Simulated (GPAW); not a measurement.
A run of GPAW 26.7.0 is set up as follows.

The input run.py:

```python
from ase import Atoms
from ase.filters import FrechetCellFilter
from ase.io import write
from ase.optimize import BFGS
from ase.units import GPa
from gpaw import GPAW, PW, setup_paths

setup_paths.insert(0, '.')

atoms = Atoms(['Zr', 'Se', 'S'],
              cell=[[3.7500238339, 0.0, 0.0],
                    [-1.8750119169, 3.2476159049, 0.0],
                    [0.0, 0.0, 6.2348208942]],
              scaled_positions=[[0.0, 0.0, 0.01250955],
                                [0.6666666667, 0.3333333333, 0.75337843],
                                [0.3333333333, 0.6666666667, 0.23411203]],
              pbc=True)

calc = GPAW(mode=PW(600),
            xc='PBEsol',
            kpts={'size': (6, 6, 3), 'gamma': True},
            occupations={'name': 'fermi-dirac', 'width': 0.05},
            nbands=24,
            convergence={'density': 1e-05, 'forces': 0.0001},
            maxiter=150,
            txt='gpaw.txt')
atoms.calc = calc
opt = BFGS(FrechetCellFilter(atoms, scalar_pressure=30 * GPa), trajectory='relax.traj', logfile='-')
done = opt.run(fmax=0.02, steps=60)
calc.write('gs.gpw')
write('result.traj', atoms)
print('Converged:', done)
print('Cell:', atoms.cell.cellpar().round(4))
print('Volume:', round(atoms.get_volume(), 4))
print(atoms.get_scaled_positions().round(5))
```

Potentials or basis: PAW data sets generated in the run's folder for this functional, pw.

Run with:

```bash
$ gpaw-setup -f PBEsol S Se Zr
$ OMP_NUM_THREADS=1 python run.py
```

(1) Estimate the relaxed volume.

(2) Predict the band gap on the k mesh.

(3) Predict the relaxed cell.

(4) Predict the space group after relaxing (to 0.05 Å).

## Answers

(1) 16.49 Å³/atom.

(2) none (metal or under the smearing width).

(3) a = 3.294 Å, b = 3.294 Å, c = 5.264 Å, α = 90.00°, β = 90.00°, γ = 120.00°.

(4) P3m1 (No. 156).

Caveat: the real-space grid changes only in steps as the cell moves; the volume moved by over 15 % at a fixed basis, so the end points are rough; this functional lacks dispersion, which binds the layers, so the pressure and a relaxed spacing across them are unreliable.

The PBEsol cell relaxation behind this (3 atoms in its input) needed 2.7 min of wall time on one thread of Arm Neoverse V2. The host was shared, so the time is rough.
